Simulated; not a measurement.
# SiGeH4 (triplet): wB97M-V, B2PLYP, PBE-QIDH over a scan of the distance Ge1–H5 along a hydrogen transfer, cc-pVDZ

Aim: run SiGeH4 (triplet) with these functionals over a scan of the distance Ge1–H5 along a hydrogen transfer, and hold them against the top wave-function level at the same points.

The runs use an electronic-structure code, Gaussian basis; cc-pVDZ, all electrons in the functionals, frozen cores in the correlation of double hybrids and RPA.

The runs, in order: wB97M-V, B2PLYP, PBE-QIDH, at 1.427 Å; 1.534 Å; 1.597 Å; 1.660 Å; 1.722 Å; 1.785 Å; 1.848 Å; 1.910 Å; 1.973 Å.

9 further runs of the same task are left out: 7 that didn't finish, 2 set aside as unsound or not needed.

### 1 The system

The geometry derives from fragments relaxed apart (PBE0/def2-TZVP) and kept rigid, so it is no stationary point. A hydrogen atom is moved between rigid fragments. No spin-orbit coupling is included. The filled d shell of Ge may be among the frozen orbitals whatever the setting's name suggests; the logs give the count.

6 atoms, charge 0, spin multiplicity 3.

Atoms are counted from 1 here; the program's logs count them from 0.

Bond lengths: Ge1–H2 1.534 Å, Ge1–H3 1.534 Å, Ge1–H4 1.534 Å, Ge1–H5 1.534 Å. Angles: H2–Ge1–H3 109.5°, H2–Ge1–H4 109.5°, H2–Ge1–H5 109.5°, H3–Ge1–H4 109.5°, H3–Ge1–H5 109.5°, H4–Ge1–H5 109.5°.

Coordinates:

```xyz
6
charge 0, multiplicity 3
Ge   -0.91503    0.00000    0.00000
H    -1.42648    1.44660    0.00000
H    -1.42648   -0.72330    1.25279
H    -1.42648   -0.72330   -1.25279
H     0.61932    0.00000    0.00000
Si    2.49797    0.00000    0.00000
```

No dispersion term is added; wB97M-V holds VV10 nonlocal correlation.

The geometry shown and the zero of energy belong to the point 1.534 Å. The yardstick, UCCSDT(Q), and other wave-function levels (R restricted, U unrestricted, valence and pair active spaces) come from earlier runs.

### 2 wB97M-V, 1.427 Å

in.yaml reads:

```yaml
crystal:
  periodic: [false, false, false]
  atoms:
    - {symbol: Ge, position_ang: [-0.913995, 0.000000, 0.000000]}
    - {symbol: H, position_ang: [-1.425445, 1.446599, 0.000000]}
    - {symbol: H, position_ang: [-1.425445, -0.723300, 1.252792]}
    - {symbol: H, position_ang: [-1.425445, -0.723299, -1.252792]}
    - {symbol: H, position_ang: [0.513005, 0.000000, 0.000000]}
    - {symbol: Si, position_ang: [2.499005, 0.000000, 0.000000]}
basis:
  gaussian: {orbitals: cc-pVDZ}
magnetization: {spin_polarized: true, initial_magnetization: 2}
hamiltonian: {xc: {name: wB97M-V}}
output: {orbitals: {seedname: orbitals}}
```

The run is started by

```sh
dft run in.yaml --threads 1 --pin off --events-out ev --progress --plain --max-ram 2393MiB
```

Standard output (excerpt; [...] marks lines left out):

```text
Functional definition: wB97M-V
  name "wB97M-V"
  cite "Mardirossian & Head-Gordon, J. Chem. Phys. 144, 214110 (2016) doi:10.1063/1.4952647"
  cite "Becke, J. Chem. Phys. 107, 8554 (1997) doi:10.1063/1.475007"
  cite "Vydrov & Van Voorhis, J. Chem. Phys. 133, 244103 (2010) doi:10.1063/1.3521275"
  # Of w^i u^j: cxij and so on, Table III.
[...]
  gx(w, u) = 1 - cx + cx01*u + cx10*w
  gss(w, u) = css00 + css04*u^4 + css10*w + css20*w^2 + css43*w^4*u^3
  gos(w, u) = cos00 + cos10*w + (cos20 + cos21*u)*w^2 + (cos60 + cos61*u)*w^6
[...]
      + integral(e_c_pw_mod_opposite_spin*gos(b97_w_opposite, b97_u_opposite)) + vv10(b, c)
682 factors; integrals over basis functions are off by at most 1.4e-3 eV
222 factors; integrals over basis functions are off by at most 1.6e-5 eV
[...]
mean field -64451.96120304 eV, -2368.5658871034 hartree, gradient 2.1e-5 eV, S^2 2.002134; 2 other end points of the search recorded, 0 dependent functions left out
reference -64451.96124138 eV, -2368.5658885124 hartree; 26, 24 occupied and 39, 41 virtual orbitals, 682 factors
Total energy: -64451.96124138 eV, -2368.5658885124 hartree
```

Wall time 4.4 s (1 thread of AMD EPYC 9R05, shared host); peak memory 0.31 GiB.

From the report: ⟨S²⟩ of the determinant 2.002 (pure triplet: 2.00).

### 3 wB97M-V, 1.534 Å

in.yaml reads:

```yaml
crystal:
  periodic: [false, false, false]
  atoms:
    - {symbol: Ge, position_ang: [-0.915028, 0.000000, 0.000000]}
    - {symbol: H, position_ang: [-1.426478, 1.446599, 0.000000]}
    - {symbol: H, position_ang: [-1.426478, -0.723300, 1.252792]}
    - {symbol: H, position_ang: [-1.426478, -0.723299, -1.252792]}
    - {symbol: H, position_ang: [0.619322, 0.000000, 0.000000]}
    - {symbol: Si, position_ang: [2.497972, 0.000000, 0.000000]}
basis:
  gaussian: {orbitals: cc-pVDZ}
magnetization: {spin_polarized: true, initial_magnetization: 2}
hamiltonian: {xc: {name: wB97M-V}}
output: {orbitals: {seedname: orbitals}}
```

Same command.

Standard output (excerpt; [...] marks lines left out):

```text
Functional definition: wB97M-V
  name "wB97M-V"
  cite "Mardirossian & Head-Gordon, J. Chem. Phys. 144, 214110 (2016) doi:10.1063/1.4952647"
  cite "Becke, J. Chem. Phys. 107, 8554 (1997) doi:10.1063/1.475007"
  cite "Vydrov & Van Voorhis, J. Chem. Phys. 133, 244103 (2010) doi:10.1063/1.3521275"
  # Of w^i u^j: cxij and so on, Table III.
[...]
  gx(w, u) = 1 - cx + cx01*u + cx10*w
[...]
684 factors; integrals over basis functions are off by at most 1.6e-3 eV
222 factors; integrals over basis functions are off by at most 1.7e-5 eV
[...]
mean field -64452.09483356 eV, -2368.5707979345 hartree, gradient 3.1e-5 eV, S^2 2.002702; 2 other end points of the search recorded, 0 dependent functions left out
reference -64452.09487189 eV, -2368.5707993430 hartree; 26, 24 occupied and 39, 41 virtual orbitals, 684 factors
Total energy: -64452.09487189 eV, -2368.5707993430 hartree
```

It took 4 s on 1 thread of AMD EPYC 9R05, shared host; peak memory 0.31 GiB.

From the report: ⟨S²⟩ of the determinant 2.003 (pure triplet: 2.00).

### 4 wB97M-V, 1.597 Å

in.yaml reads:

```yaml
crystal:
  periodic: [false, false, false]
  atoms:
    - {symbol: Ge, position_ang: [-0.915631, 0.000000, 0.000000]}
    - {symbol: H, position_ang: [-1.427081, 1.446599, 0.000000]}
    - {symbol: H, position_ang: [-1.427080, -0.723300, 1.252792]}
    - {symbol: H, position_ang: [-1.427081, -0.723299, -1.252792]}
    - {symbol: H, position_ang: [0.681369, 0.000000, 0.000000]}
    - {symbol: Si, position_ang: [2.497369, 0.000000, 0.000000]}
basis:
  gaussian: {orbitals: cc-pVDZ}
magnetization: {spin_polarized: true, initial_magnetization: 2}
hamiltonian: {xc: {name: wB97M-V}}
output: {forces: true, orbitals: {seedname: orbitals}}
```

Launched as before.

Standard output:

```text
Functional definition: wB97M-V
  name "wB97M-V"
  cite "Mardirossian & Head-Gordon, J. Chem. Phys. 144, 214110 (2016) doi:10.1063/1.4952647"
  cite "Becke, J. Chem. Phys. 107, 8554 (1997) doi:10.1063/1.475007"
  cite "Vydrov & Van Voorhis, J. Chem. Phys. 133, 244103 (2010) doi:10.1063/1.3521275"
  # Of w^i u^j: cxij and so on, Table III.
  parameter omega = 0.3/bohr
  parameter cx = 0.15
  parameter cx01 = 1.007
  parameter cx10 = 0.259
  parameter css00 = 0.443
  parameter css04 = -1.437
  parameter css10 = -4.535
  parameter css20 = -3.390
  parameter css43 = 4.278
  parameter cos00 = 1.000
  parameter cos10 = 1.358
  parameter cos20 = 2.924
  parameter cos21 = -8.812
  parameter cos60 = -1.390
  parameter cos61 = 9.142
  parameter b = 6.0
  parameter c = 0.01
  gx(w, u) = 1 - cx + cx01*u + cx10*w
  gss(w, u) = css00 + css04*u^4 + css10*w + css20*w^2 + css43*w^4*u^3
  gos(w, u) = cos00 + cos10*w + (cos20 + cos21*u)*w^2 + (cos60 + cos61*u)*w^6
  exchange = spin_sum(e_x_unif_sr(omega)*gx(b97_w, b97_u_x)) + cx*exact_x_sr(omega) + exact_x_lr(omega)
  correlation = spin_sum(e_c_pw_mod_same_spin*gss(b97_w, b97_u_same))
      + integral(e_c_pw_mod_opposite_spin*gos(b97_w_opposite, b97_u_opposite)) + vv10(b, c)
684 factors; integrals over basis functions are off by at most 1.6e-3 eV
222 factors; integrals over basis functions are off by at most 1.5e-5 eV
mean field evaluation 1: about -64451.7339 eV, gradient 5.8e0 eV
mean field evaluation 2: about -64452.0063 eV, gradient 2.3e0 eV
mean field evaluation 4: about -64452.0429 eV, gradient 6.5e-1 eV
mean field evaluation 8: about -64452.0688 eV, gradient 3.5e-2 eV
mean field evaluation 16: about -64452.0688 eV, gradient 3.9e-5 eV
mean field -64452.06883164 eV, -2368.5698423813 hartree, gradient 3.9e-5 eV, S^2 2.003186; 2 other end points of the search recorded, 0 dependent functions left out
the calculation of the forces begins
reference -64452.06886995 eV, -2368.5698437893 hartree; 26, 24 occupied and 39, 41 virtual orbitals, 684 factors
Total energy: -64452.06886995 eV, -2368.5698437893 hartree
Atom 0 at    -0.915631     0.000000     0.000000 Å, force    -0.108388     0.000121    -0.000000 eV/Å
Atom 1 at    -1.427081     1.446599     0.000000 Å, force     0.208241    -0.018442    -0.000000 eV/Å
Atom 2 at    -1.427080    -0.723300     1.252792 Å, force     0.208314     0.009176    -0.015962 eV/Å
Atom 3 at    -1.427081    -0.723299    -1.252792 Å, force     0.208314     0.009176     0.015962 eV/Å
Atom 4 at     0.681369     0.000000     0.000000 Å, force    -0.914924     0.000026     0.000000 eV/Å
Atom 5 at     2.497369     0.000000     0.000000 Å, force     0.398444    -0.000057    -0.000000 eV/Å
Dipole moment:    -0.522650     0.000000    -0.000000 e Å
```

It took 4.9 s on 1 thread of AMD EPYC 9R05, shared host; peak memory 0.31 GiB.

From the report: ⟨S²⟩ of the determinant 2.003 (pure triplet: 2.00).

From 1.534 Å: +0.6 kcal/mol.

### 5 wB97M-V, 1.660 Å

in.yaml reads:

```yaml
crystal:
  periodic: [false, false, false]
  atoms:
    - {symbol: Ge, position_ang: [-0.916237, 0.000000, 0.000000]}
    - {symbol: H, position_ang: [-1.427687, 1.446599, 0.000000]}
    - {symbol: H, position_ang: [-1.427687, -0.723300, 1.252792]}
    - {symbol: H, position_ang: [-1.427687, -0.723299, -1.252792]}
    - {symbol: H, position_ang: [0.743763, 0.000000, 0.000000]}
    - {symbol: Si, position_ang: [2.496763, 0.000000, 0.000000]}
basis:
  gaussian: {orbitals: cc-pVDZ}
magnetization: {spin_polarized: true, initial_magnetization: 2}
hamiltonian: {xc: {name: wB97M-V}}
output: {orbitals: {seedname: orbitals}}
```

The command is unchanged.

Standard output (excerpt; [...] marks lines left out):

```text
Functional definition: wB97M-V
  name "wB97M-V"
  cite "Mardirossian & Head-Gordon, J. Chem. Phys. 144, 214110 (2016) doi:10.1063/1.4952647"
  cite "Becke, J. Chem. Phys. 107, 8554 (1997) doi:10.1063/1.475007"
  cite "Vydrov & Van Voorhis, J. Chem. Phys. 133, 244103 (2010) doi:10.1063/1.3521275"
  # Of w^i u^j: cxij and so on, Table III.
[...]
  gx(w, u) = 1 - cx + cx01*u + cx10*w
[...]
684 factors; integrals over basis functions are off by at most 1.6e-3 eV
222 factors; integrals over basis functions are off by at most 1.7e-5 eV
[...]
mean field -64451.98323155 eV, -2368.5666966360 hartree, gradient 2.4e-5 eV, S^2 2.003866; 2 other end points of the search recorded, 0 dependent functions left out
reference -64451.98326985 eV, -2368.5666980437 hartree; 26, 24 occupied and 39, 41 virtual orbitals, 684 factors
Total energy: -64451.98326985 eV, -2368.5666980437 hartree
```

Wall time 4.5 s (1 thread of AMD EPYC 9R05, shared host); peak memory 0.31 GiB.

From the report: ⟨S²⟩ of the determinant 2.004 (pure triplet: 2.00).

From 1.534 Å: +2.6 kcal/mol.

### 6 wB97M-V, 1.722 Å

in.yaml reads:

```yaml
crystal:
  periodic: [false, false, false]
  atoms:
    - {symbol: Ge, position_ang: [-0.916833, 0.000000, 0.000000]}
    - {symbol: H, position_ang: [-1.428283, 1.446599, 0.000000]}
    - {symbol: H, position_ang: [-1.428283, -0.723300, 1.252792]}
    - {symbol: H, position_ang: [-1.428283, -0.723299, -1.252792]}
    - {symbol: H, position_ang: [0.805167, 0.000000, 0.000000]}
    - {symbol: Si, position_ang: [2.496167, 0.000000, 0.000000]}
basis:
  gaussian: {orbitals: cc-pVDZ}
magnetization: {spin_polarized: true, initial_magnetization: 2}
hamiltonian: {xc: {name: wB97M-V}}
output: {forces: true, orbitals: {seedname: orbitals}}
```

Launched as before.

Standard output:

```text
Functional definition: wB97M-V
  name "wB97M-V"
  cite "Mardirossian & Head-Gordon, J. Chem. Phys. 144, 214110 (2016) doi:10.1063/1.4952647"
  cite "Becke, J. Chem. Phys. 107, 8554 (1997) doi:10.1063/1.475007"
  cite "Vydrov & Van Voorhis, J. Chem. Phys. 133, 244103 (2010) doi:10.1063/1.3521275"
  # Of w^i u^j: cxij and so on, Table III.
  parameter omega = 0.3/bohr
  parameter cx = 0.15
  parameter cx01 = 1.007
  parameter cx10 = 0.259
  parameter css00 = 0.443
  parameter css04 = -1.437
  parameter css10 = -4.535
  parameter css20 = -3.390
  parameter css43 = 4.278
  parameter cos00 = 1.000
  parameter cos10 = 1.358
  parameter cos20 = 2.924
  parameter cos21 = -8.812
  parameter cos60 = -1.390
  parameter cos61 = 9.142
  parameter b = 6.0
  parameter c = 0.01
  gx(w, u) = 1 - cx + cx01*u + cx10*w
  gss(w, u) = css00 + css04*u^4 + css10*w + css20*w^2 + css43*w^4*u^3
  gos(w, u) = cos00 + cos10*w + (cos20 + cos21*u)*w^2 + (cos60 + cos61*u)*w^6
  exchange = spin_sum(e_x_unif_sr(omega)*gx(b97_w, b97_u_x)) + cx*exact_x_sr(omega) + exact_x_lr(omega)
  correlation = spin_sum(e_c_pw_mod_same_spin*gss(b97_w, b97_u_same))
      + integral(e_c_pw_mod_opposite_spin*gos(b97_w_opposite, b97_u_opposite)) + vv10(b, c)
684 factors; integrals over basis functions are off by at most 1.5e-3 eV
222 factors; integrals over basis functions are off by at most 1.7e-5 eV
mean field evaluation 1: about -64451.4763 eV, gradient 6.3e0 eV
mean field evaluation 2: about -64451.7716 eV, gradient 2.8e0 eV
mean field evaluation 4: about -64451.8220 eV, gradient 6.6e-1 eV
mean field evaluation 8: about -64451.8493 eV, gradient 5.5e-2 eV
mean field evaluation 16: about -64451.8494 eV, gradient 5.9e-5 eV
mean field -64451.84944352 eV, -2368.5617800166 hartree, gradient 1.3e-5 eV, S^2 2.004846; 2 other end points of the search recorded, 0 dependent functions left out
the calculation of the forces begins
reference -64451.84948181 eV, -2368.5617814239 hartree; 26, 24 occupied and 39, 41 virtual orbitals, 684 factors
Total energy: -64451.84948181 eV, -2368.5617814239 hartree
Atom 0 at    -0.916833     0.000000     0.000000 Å, force     0.832117     0.000120    -0.000000 eV/Å
Atom 1 at    -1.428283     1.446599     0.000000 Å, force     0.273853    -0.001189    -0.000000 eV/Å
Atom 2 at    -1.428283    -0.723300     1.252792 Å, force     0.273927     0.000549    -0.001024 eV/Å
Atom 3 at    -1.428283    -0.723299    -1.252792 Å, force     0.273927     0.000549     0.001024 eV/Å
Atom 4 at     0.805167     0.000000     0.000000 Å, force    -2.524924     0.000026    -0.000000 eV/Å
Atom 5 at     2.496167     0.000000     0.000000 Å, force     0.871100    -0.000056     0.000000 eV/Å
Dipole moment:    -0.667250     0.000001    -0.000000 e Å
```

Wall time 4.9 s (1 thread of AMD EPYC 9R05, shared host); peak memory 0.31 GiB.

From the report: ⟨S²⟩ of the determinant 2.005 (pure triplet: 2.00).

From 1.534 Å: +5.7 kcal/mol.

### 7 wB97M-V, 1.785 Å

in.yaml reads:

```yaml
crystal:
  periodic: [false, false, false]
  atoms:
    - {symbol: Ge, position_ang: [-0.917440, 0.000000, 0.000000]}
    - {symbol: H, position_ang: [-1.428889, 1.446599, 0.000000]}
    - {symbol: H, position_ang: [-1.428889, -0.723300, 1.252792]}
    - {symbol: H, position_ang: [-1.428889, -0.723299, -1.252792]}
    - {symbol: H, position_ang: [0.867560, 0.000000, 0.000000]}
    - {symbol: Si, position_ang: [2.495560, 0.000000, 0.000000]}
basis:
  gaussian: {orbitals: cc-pVDZ}
magnetization: {spin_polarized: true, initial_magnetization: 2}
hamiltonian: {xc: {name: wB97M-V}}
output: {forces: true, orbitals: {seedname: orbitals}}
```

The command is unchanged.

Standard output:

```text
Functional definition: wB97M-V
  name "wB97M-V"
  cite "Mardirossian & Head-Gordon, J. Chem. Phys. 144, 214110 (2016) doi:10.1063/1.4952647"
  cite "Becke, J. Chem. Phys. 107, 8554 (1997) doi:10.1063/1.475007"
  cite "Vydrov & Van Voorhis, J. Chem. Phys. 133, 244103 (2010) doi:10.1063/1.3521275"
  # Of w^i u^j: cxij and so on, Table III.
  parameter omega = 0.3/bohr
  parameter cx = 0.15
  parameter cx01 = 1.007
  parameter cx10 = 0.259
  parameter css00 = 0.443
  parameter css04 = -1.437
  parameter css10 = -4.535
  parameter css20 = -3.390
  parameter css43 = 4.278
  parameter cos00 = 1.000
  parameter cos10 = 1.358
  parameter cos20 = 2.924
  parameter cos21 = -8.812
  parameter cos60 = -1.390
  parameter cos61 = 9.142
  parameter b = 6.0
  parameter c = 0.01
  gx(w, u) = 1 - cx + cx01*u + cx10*w
  gss(w, u) = css00 + css04*u^4 + css10*w + css20*w^2 + css43*w^4*u^3
  gos(w, u) = cos00 + cos10*w + (cos20 + cos21*u)*w^2 + (cos60 + cos61*u)*w^6
  exchange = spin_sum(e_x_unif_sr(omega)*gx(b97_w, b97_u_x)) + cx*exact_x_sr(omega) + exact_x_lr(omega)
  correlation = spin_sum(e_c_pw_mod_same_spin*gss(b97_w, b97_u_same))
      + integral(e_c_pw_mod_opposite_spin*gos(b97_w_opposite, b97_u_opposite)) + vv10(b, c)
684 factors; integrals over basis functions are off by at most 1.3e-3 eV
222 factors; integrals over basis functions are off by at most 1.6e-5 eV
mean field evaluation 1: about -64451.2677 eV, gradient 6.6e0 eV
mean field evaluation 2: about -64451.5782 eV, gradient 3.0e0 eV
mean field evaluation 4: about -64451.6391 eV, gradient 6.7e-1 eV
mean field evaluation 8: about -64451.6674 eV, gradient 7.0e-2 eV
mean field evaluation 16: about -64451.6677 eV, gradient 2.9e-4 eV
mean field -64451.66770516 eV, -2368.5551012551 hartree, gradient 1.6e-6 eV, S^2 2.006378; 2 other end points of the search recorded, 0 dependent functions left out
the calculation of the forces begins
reference -64451.66774345 eV, -2368.5551026622 hartree; 26, 24 occupied and 39, 41 virtual orbitals, 684 factors
Total energy: -64451.66774345 eV, -2368.5551026622 hartree
Atom 0 at    -0.917440     0.000000     0.000000 Å, force     1.073060     0.000129    -0.000000 eV/Å
Atom 1 at    -1.428889     1.446599     0.000000 Å, force     0.304049     0.008657    -0.000000 eV/Å
Atom 2 at    -1.428889    -0.723300     1.252792 Å, force     0.304125    -0.004375     0.007502 eV/Å
Atom 3 at    -1.428889    -0.723299    -1.252792 Å, force     0.304125    -0.004375    -0.007502 eV/Å
Atom 4 at     0.867560     0.000000     0.000000 Å, force    -3.243570     0.000020     0.000000 eV/Å
Atom 5 at     2.495560     0.000000     0.000000 Å, force     1.258210    -0.000057     0.000000 eV/Å
Dipole moment:    -0.739827     0.000000     0.000000 e Å
```

Run time: 7.5 s. Hardware: 1 thread of AMD EPYC 9R05, shared host; peak memory 0.3 GiB.

From the report: ⟨S²⟩ of the determinant 2.006 (pure triplet: 2.00).

From 1.534 Å: +9.8 kcal/mol.

### 8 wB97M-V, 1.848 Å

in.yaml reads:

```yaml
crystal:
  periodic: [false, false, false]
  atoms:
    - {symbol: Ge, position_ang: [-0.918046, 0.000000, 0.000000]}
    - {symbol: H, position_ang: [-1.429496, 1.446599, 0.000000]}
    - {symbol: H, position_ang: [-1.429495, -0.723300, 1.252792]}
    - {symbol: H, position_ang: [-1.429496, -0.723299, -1.252792]}
    - {symbol: H, position_ang: [0.929954, 0.000000, 0.000000]}
    - {symbol: Si, position_ang: [2.494954, 0.000000, 0.000000]}
basis:
  gaussian: {orbitals: cc-pVDZ}
magnetization: {spin_polarized: true, initial_magnetization: 2}
hamiltonian: {xc: {name: wB97M-V}}
output: {orbitals: {seedname: orbitals}}
```

Same command.

Standard output (excerpt; [...] marks lines left out):

```text
Functional definition: wB97M-V
  name "wB97M-V"
  cite "Mardirossian & Head-Gordon, J. Chem. Phys. 144, 214110 (2016) doi:10.1063/1.4952647"
  cite "Becke, J. Chem. Phys. 107, 8554 (1997) doi:10.1063/1.475007"
  cite "Vydrov & Van Voorhis, J. Chem. Phys. 133, 244103 (2010) doi:10.1063/1.3521275"
  # Of w^i u^j: cxij and so on, Table III.
[...]
  gx(w, u) = 1 - cx + cx01*u + cx10*w
[...]
684 factors; integrals over basis functions are off by at most 1.3e-3 eV
222 factors; integrals over basis functions are off by at most 1.5e-5 eV
[...]
mean field -64451.44015006 eV, -2368.5467387597 hartree, gradient 2.4e-5 eV, S^2 2.008876; 4 other end points of the search recorded, 0 dependent functions left out
reference -64451.44018835 eV, -2368.5467401666 hartree; 26, 24 occupied and 39, 41 virtual orbitals, 684 factors
Total energy: -64451.44018835 eV, -2368.5467401666 hartree
```

Run time: 6.5 s. Hardware: 1 thread of AMD EPYC 9R05, shared host; peak memory 0.31 GiB.

From the report: ⟨S²⟩ of the determinant 2.009 (pure triplet: 2.00).

From 1.534 Å: +15.1 kcal/mol.

### 9 wB97M-V, 1.910 Å

in.yaml reads:

```yaml
crystal:
  periodic: [false, false, false]
  atoms:
    - {symbol: Ge, position_ang: [-0.918642, 0.000000, 0.000000]}
    - {symbol: H, position_ang: [-1.430092, 1.446599, 0.000000]}
    - {symbol: H, position_ang: [-1.430092, -0.723300, 1.252792]}
    - {symbol: H, position_ang: [-1.430092, -0.723299, -1.252792]}
    - {symbol: H, position_ang: [0.991358, 0.000000, 0.000000]}
    - {symbol: Si, position_ang: [2.494358, 0.000000, 0.000000]}
basis:
  gaussian: {orbitals: cc-pVDZ}
magnetization: {spin_polarized: true, initial_magnetization: 2}
hamiltonian: {xc: {name: wB97M-V}}
output: {orbitals: {seedname: orbitals}}
```

Launched as before.

Standard output (excerpt; [...] marks lines left out):

```text
Functional definition: wB97M-V
  name "wB97M-V"
  cite "Mardirossian & Head-Gordon, J. Chem. Phys. 144, 214110 (2016) doi:10.1063/1.4952647"
  cite "Becke, J. Chem. Phys. 107, 8554 (1997) doi:10.1063/1.475007"
  cite "Vydrov & Van Voorhis, J. Chem. Phys. 133, 244103 (2010) doi:10.1063/1.3521275"
  # Of w^i u^j: cxij and so on, Table III.
[...]
  gx(w, u) = 1 - cx + cx01*u + cx10*w
[...]
686 factors; integrals over basis functions are off by at most 1.1e-3 eV
222 factors; integrals over basis functions are off by at most 1.4e-5 eV
[...]
mean field -64451.16752516 eV, -2368.5367199792 hartree, gradient 1.1e-5 eV, S^2 2.013126; 4 other end points of the search recorded, 0 dependent functions left out
reference -64451.16756344 eV, -2368.5367213860 hartree; 26, 24 occupied and 39, 41 virtual orbitals, 686 factors
Total energy: -64451.16756344 eV, -2368.5367213860 hartree
```

Wall time 9.5 s (1 thread of AMD EPYC 9R05, shared host); peak memory 0.31 GiB.

From the report: ⟨S²⟩ of the determinant 2.013 (pure triplet: 2.00).

From 1.534 Å: +21.4 kcal/mol.

[end of part 1 of 3]
